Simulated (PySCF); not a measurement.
# H₂O: NMR shieldings, part 1 of 2

Wanted: NMR shieldings for H₂O (`O`).

Computed with PySCF 2.14.0 and routines of our own; the level stands in each step. Atoms count from 0.

**What is known from experiment.**

The water molecule has been measured as vapour, isolated in solid neon, and enclosed singly in $\mathrm{C_{60}}$, where the cage alters its properties.

Infrared absorption of solid $\mathrm{H_2O@C_{60}}$ at 5 K puts the bending fundamental $\nu_2$ at $1569.2\ \mathrm{cm^{-1}}$ for ortho and $1571.0\ \mathrm{cm^{-1}}$ for para water, and the symmetric stretch $\nu_1$ at $3573.2$ and $3573.7\ \mathrm{cm^{-1}}$ respectively [2]. The antisymmetric stretch $\nu_3$, an average of two rovibrational lines, is $3659.6\ \mathrm{cm^{-1}}$ [2]. Combination bands lie at $5205.2$ ($\nu_2+\nu_3$), $6716.6$ ($2\nu_2+\nu_3$, 10 K) and $7065.8\ \mathrm{cm^{-1}}$ ($\nu_1+\nu_3$) [2]. The overtones $2\nu_2$, $3105.5\ \mathrm{cm^{-1}}$ at 10 K, and $2\nu_1$, $7027.0\ \mathrm{cm^{-1}}$, are estimates from para lines less their rotational energy [2]. Relative to free water, the cage lowers the bend and its overtone by 1.6% and the other frequencies by about 2.4% [2]. In solid neon at 6.5 K, a water band in the bending region appears at $1595.9\ \mathrm{cm^{-1}}$ [3]. Anharmonicity places the fundamentals of free water below its harmonic wavenumbers, by roughly $180\ \mathrm{cm^{-1}}$ for the stretches and $50\ \mathrm{cm^{-1}}$ for the bend, and the cage shift is additional.

The caged molecule also absorbs at $110\ \mathrm{cm^{-1}}$ through quantised motion of its centre of mass [2]. Fitted ground-state rotational constants, which absorb translation–rotation coupling, are $A=24.15\pm0.17$, $B=15.3\pm0.8$ and $C=8.48\pm0.07\ \mathrm{cm^{-1}}$ [2]. The dipole moment is $0.50\pm0.05$ D from infrared intensities, against $0.51\pm0.05$ D from earlier dielectric measurements [2]. Both are about a quarter of the free-molecule value, a reduction ascribed to the opposing dipole induced in the cage [2].

For $\mathrm{H_2{}^{17}O}$ vapour at 0.1–0.3 Pa, Lamb-dip spectroscopy gives $216698971.73\pm0.02$ MHz for the $1_{11}\leftarrow0_{00}$ line of the $(200)\leftarrow(000)$ overtone, with hyperfine structure removed [4]. This is a single rovibrational line, not the band origin. The $^{17}\mathrm{O}$ quadrupole coupling constants in the excited (200) state are $\chi_{aa}=-8.86\pm0.09$ and $\chi_{bb}=-1.86\pm0.14$ MHz, with $3\sigma$ uncertainties [4].

Electron impact gives an appearance energy of $12.6\pm0.5$ eV for $\mathrm{H_2O^+}$, measured on residual water from a copper carboxylate sample [5]. Emission from excited $\mathrm{H_2O^+}$ in high bending levels begins at $15.8\pm0.3$ eV, compared with an earlier $15.0\pm0.5$ eV [1]; these are not lowest ionisation energies.

Dissociation to $\mathrm{OH}(A\,^2\Sigma^+)$ has an emission threshold of $9.4\pm0.3$ eV, just above the thermochemical minimum, while an earlier measurement gave $9.0\pm0.3$ eV [1]. The two agree within their uncertainties. Balmer-$\alpha$ emission from the hydrogen fragment starts at $17.74\pm0.3$ eV, and emission from $\mathrm{OH^+}(A\,^3\Pi)$ at about $23.0\pm0.3$ eV [1]. The latter exceeds its thermochemical minimum by more than 1 eV, so it is better read as an onset of detectable emission than as a reaction energy.

Sources

[1] "Diagnostics of collisions between electrons and water molecules in near-ultraviolet and visible wavelengths" (2019, arXiv:1909.08878)
[2] "Infrared spectroscopy of endohedral water in C$_{60}$" (2021, arXiv:2102.06389)
[3] "Separate silicate and carbonaceous solids formed from mixed atomic and molecular species diffusing in neon ice" (2020, arXiv:2002.10728)
[4] "Hyperfine-Resolved Near-Infrared Spectra of H217O" (2021, doi:10.1021/acs.jpca.1c05681)
[5] "Electron interaction with copper(II) carboxylate compounds" (2018, doi:10.3762/bjnano.9.38)

This is context; the session makes no direct comparison.

## Step 1: The starting structure

3 atoms, charge 0, multiplicity 1; geometry from: GFN2-xTB.

## Step 2: Optimising the geometry at PBE0-D3(BJ)/def2-SVP

Job settings and geometry (Å):

```
{"job": {"xc": "PBE0", "basis": "def2-SVP", "d3": "d3bj", "grid": 1, "maxiter": 30, "shake": 0.01, "kind": "geom"}, "charge": 0, "multiplicity": 1}
O      0.024700     0.352960     0.001630
H     -0.774260    -0.194050    -0.013280
H      0.755570    -0.193850    -0.007530
```

Launch:

```
> OMP_NUM_THREADS=1 python heavy_run.py task.json out
```

One launch serves the whole session: the jobs run in the order shown.

The log of the run:

```text
step   0  E = -76.27330741  max force = 0.054690
step   1  E = -76.27654345  max force = 0.006070
step   2  E = -76.27659015  max force = 0.000570
step   3  E = -76.27659058  max force = 0.000052
optimisation converged
```

Wall time 0.78 s (1 thread of Arm Neoverse V2, shared host); peak memory 0.23 GiB.

Along the way:

```
step  energy from step 0 (eV)  largest force component (eV/Å)
   0                   0.0000                          2.8123
   1                  -0.0881                          0.3121
   2                  -0.0893                          0.0293
   3                  -0.0893                          0.0027
```

Close pairs (by a distance rule), those that changed most:

```
 bond  before (Å)  after (Å)  change (Å)
O0–H2       0.913      0.963      +0.050
O0–H1       0.968      0.963      -0.006
```

The final coordinates are the input of the step that follows.

```
                         at the end point                value
  point group (found at 0.08 Å tolerance)                  C2v
rotational constants (GHz, main isotopes)  789.5, 440.6, 282.8
                        dipole moment (D)                 2.03
```

## Step 3: NMR shieldings: PBE/pcJ-1, spin–orbit

Job settings and geometry (Å):

```
{"job": {"xc": "PBE", "basis": {"default": "pcJ-1"}, "rel": "so", "kind": "hnmr"}, "charge": 0, "multiplicity": 1}
O      0.005858     0.386880     0.002812
H     -0.754244    -0.203603    -0.013631
H      0.754396    -0.218217    -0.008360
```

With the program's defaults for keys left out, this is: PBE/pcJ-1 GIAO NMR shielding, X2C with spin-orbit coupling, screened-nuclear two-electron part, Gaussian nuclei, gas phase.

The log of the run:

```text
spin-free SCF
coarse grid: 2328 points
cycle   1  E = -76.2700251304  dE =  5.763e-02  |g| = 7.857e-01  |ddm| = 9.874e-01
cycle   2  E = -76.0380742531  dE =  2.320e-01  |g| = 1.372e+00  |ddm| = 1.085e+00
cycle   3  E = -76.3753930478  dE = -3.373e-01  |g| = 3.777e-02  |ddm| = 7.513e-01
cycle   4  E = -76.3756531618  dE = -2.601e-04  |g| = 7.487e-03  |ddm| = 2.104e-02
cycle   5  E = -76.3756610801  dE = -7.918e-06  |g| = 7.968e-04  |ddm| = 3.391e-03
final grid: 21952 points
cycle   6  E = -76.3951395785  dE = -7.236e-05  |g| = 6.163e-03  |ddm| = 7.976e-03
cycle   7  E = -76.3951323215  dE =  7.257e-06  |g| = 8.520e-03  |ddm| = 5.932e-03
cycle   8  E = -76.3951432564  dE = -1.093e-05  |g| = 1.276e-03  |ddm| = 4.289e-03
cycle   9  E = -76.3951435361  dE = -2.797e-07  |g| = 2.417e-05  |ddm| = 6.081e-04
cycle  10  E = -76.3951435362  dE = -9.747e-11  |g| = 2.602e-06  |ddm| = 1.385e-05
converged SCF energy = -76.3951435362
two-component SCF
cycle   1  E = -76.3951425671  dE = -7.640e+01  |FDS-SDF| = 8.345e-03
cycle   2  E = -76.3951460242  dE = -3.457e-06  |FDS-SDF| = 4.154e-06
cycle   3  E = -76.3951460242  dE =  3.865e-12  |FDS-SDF| = 6.187e-06
converged, E = -76.3951460242

Field gradients (au) and densities at the nuclei (bohr^-3)
atom        Vxx        Vyy        Vzz        centre      nuclear mean
  0 O      0.2557     1.6945    -1.9502        311.503        311.493
  1 H     -0.1984    -0.2696     0.4680          0.476          0.476
  2 H     -0.1985    -0.2697     0.4682          0.476          0.476

Core orbital energies (eV)
atom   shell        mean    spread

Shielding tensors (ppm)
atom      isotropic    diamagn.    paramagn.     s11        s22        s33       span
  0 O       339.60      385.00      -45.40     320.46     343.02     355.31      34.85
  1 H        31.48       30.22        1.26      24.25      26.05      44.14      19.88
  2 H        31.48       30.22        1.26      24.25      26.05      44.14      19.89
```

It took 1.1 s on 1 thread of Arm Neoverse V2, shared host; peak memory 0.31 GiB.

In short:

```
                       quantity      value
energy from spin-orbit coupling  0.0000 Eh
```

The fields below are evaluated on a grid from the run's orbitals.

Frontier orbitals at PBE/pcJ-1, with the share of their density that lies nearest to each atom:

```
orbital  energy (eV)                          lies on
   HOMO        -6.57   O0 84 %; H1, H2 about 8 % each
   LUMO         0.45  H1, H2 about 39 % each; O0 22 %
```

ELF in a plane through or near 3 of the atoms.

Ten even steps from ' ' (0.00) to '@' (0.99):
```
                                                        
                                                        
                                                        
                          ....                          
                    ....--====--....                    
                  ..--++##%%%%##++--..                  
                  ..==**%%@@@@%%**==..                  
                  ::++**##**##%%**++::                  
              ::--++**##++**==**##**++--::              
            --**##%%@@@@##::::##@@@@%%##**--            
            ++%%%%@@@@@@%%****%%@@@@@@%%%%++            
            **%%@@@@@@@@%%++++%%@@@@@@@@%%++            
            --%%@@@@@@%%**----**%%@@@@@@%%--            
              ++##%%##**--....--**##%%##++              
                ..----::..    ..::----..                
                                                        
                                                        
                                                        
                                                        
                                                        
```
The map spans 6.7 Å across and 6.0 Å up, centred on the molecule. Atoms in the plane (x, y in Å): O0 (0.0, 0.4), H1 (0.8, -0.2), H2 (-0.8, -0.2).

log10 of the density (e/Å³) in the same plane.

Ten even steps from ' ' (-4.0) to '@' (2.5):
```
                                                        
                                                        
                    ................                    
                  ..::::::----::::::..                  
              ....::------====------::....              
            ..::::--====++++++++====--::::..            
          ..::::--====++********++++==--::::..          
        ....::----==++++**####****++==----::....        
        ....::--==++++**##@@@@##**++++==--::....        
        ..::--====++****########****++====--::..        
        ..::--====++****************++====--::..        
        ..::--====++******++++******++====--::..        
        ....::----==++++++++++++++++====--::....        
          ..::::----================----::::..          
            ..::::::----------------::::::..            
                  ....................                  
                                                        
                                                        
                                                        
                                                        
```
The map spans 6.7 Å across and 6.0 Å up, centred on the molecule. Atoms in the plane (x, y in Å): O0 (0.0, 0.4), H1 (0.8, -0.2), H2 (-0.8, -0.2).

On the surface of density 0.002 e/bohr³ the electrostatic potential runs, from the 1st to the 99th percentile, from -1.87 V near O0 to 2.28 V near H2.

## Step 4: NMR shieldings: PBE/pcJ-1, spin–orbit

Job settings and geometry (Å):

```
{"job": {"xc": "PBE", "basis": {"default": "pcJ-1"}, "rel": "so", "snso": false, "kind": "hnmr"}, "charge": 0, "multiplicity": 1}
O      0.005858     0.386880     0.002812
H     -0.754244    -0.203603    -0.013631
H      0.754396    -0.218217    -0.008360
```

With the program's defaults for keys left out, this is: PBE/pcJ-1 GIAO NMR shielding, X2C with spin-orbit coupling, one-electron part alone, Gaussian nuclei, gas phase.

The log of the run:

```text
spin-free SCF
coarse grid: 2328 points
cycle   1  E = -76.2700251304  dE =  5.763e-02  |g| = 7.857e-01  |ddm| = 9.874e-01
cycle   2  E = -76.0380742531  dE =  2.320e-01  |g| = 1.372e+00  |ddm| = 1.085e+00
cycle   3  E = -76.3753930478  dE = -3.373e-01  |g| = 3.777e-02  |ddm| = 7.513e-01
cycle   4  E = -76.3756531618  dE = -2.601e-04  |g| = 7.487e-03  |ddm| = 2.104e-02
cycle   5  E = -76.3756610801  dE = -7.918e-06  |g| = 7.968e-04  |ddm| = 3.391e-03
final grid: 21952 points
cycle   6  E = -76.3951395785  dE = -7.236e-05  |g| = 6.163e-03  |ddm| = 7.976e-03
cycle   7  E = -76.3951323215  dE =  7.257e-06  |g| = 8.520e-03  |ddm| = 5.932e-03
cycle   8  E = -76.3951432564  dE = -1.093e-05  |g| = 1.276e-03  |ddm| = 4.289e-03
cycle   9  E = -76.3951435361  dE = -2.797e-07  |g| = 2.417e-05  |ddm| = 6.081e-04
cycle  10  E = -76.3951435362  dE = -9.747e-11  |g| = 2.602e-06  |ddm| = 1.385e-05
converged SCF energy = -76.3951435362
two-component SCF
cycle   1  E = -76.3951418526  dE = -7.640e+01  |FDS-SDF| = 1.110e-02
cycle   2  E = -76.3951480365  dE = -6.184e-06  |FDS-SDF| = 5.920e-06
cycle   3  E = -76.3951480365  dE =  7.333e-12  |FDS-SDF| = 8.478e-06
converged, E = -76.3951480365

Field gradients (au) and densities at the nuclei (bohr^-3)
atom        Vxx        Vyy        Vzz        centre      nuclear mean
  0 O      0.2557     1.6945    -1.9502        311.503        311.493
  1 H     -0.1984    -0.2696     0.4680          0.476          0.476
  2 H     -0.1985    -0.2697     0.4682          0.476          0.476

Core orbital energies (eV)
atom   shell        mean    spread

Shielding tensors (ppm)
atom      isotropic    diamagn.    paramagn.     s11        s22        s33       span
  0 O       339.70      385.02      -45.32     320.72     342.94     355.43      34.72
  1 H        31.51       30.22        1.29      24.28      26.10      44.14      19.86
  2 H        31.51       30.22        1.29      24.28      26.10      44.14      19.86
```

Run time: 0.78 s. Hardware: 1 thread of Arm Neoverse V2, shared host; peak memory 0.31 GiB.

In short:

```
                       quantity      value
energy from spin-orbit coupling  0.0000 Eh
```

(Continued in part 2 of 2.)
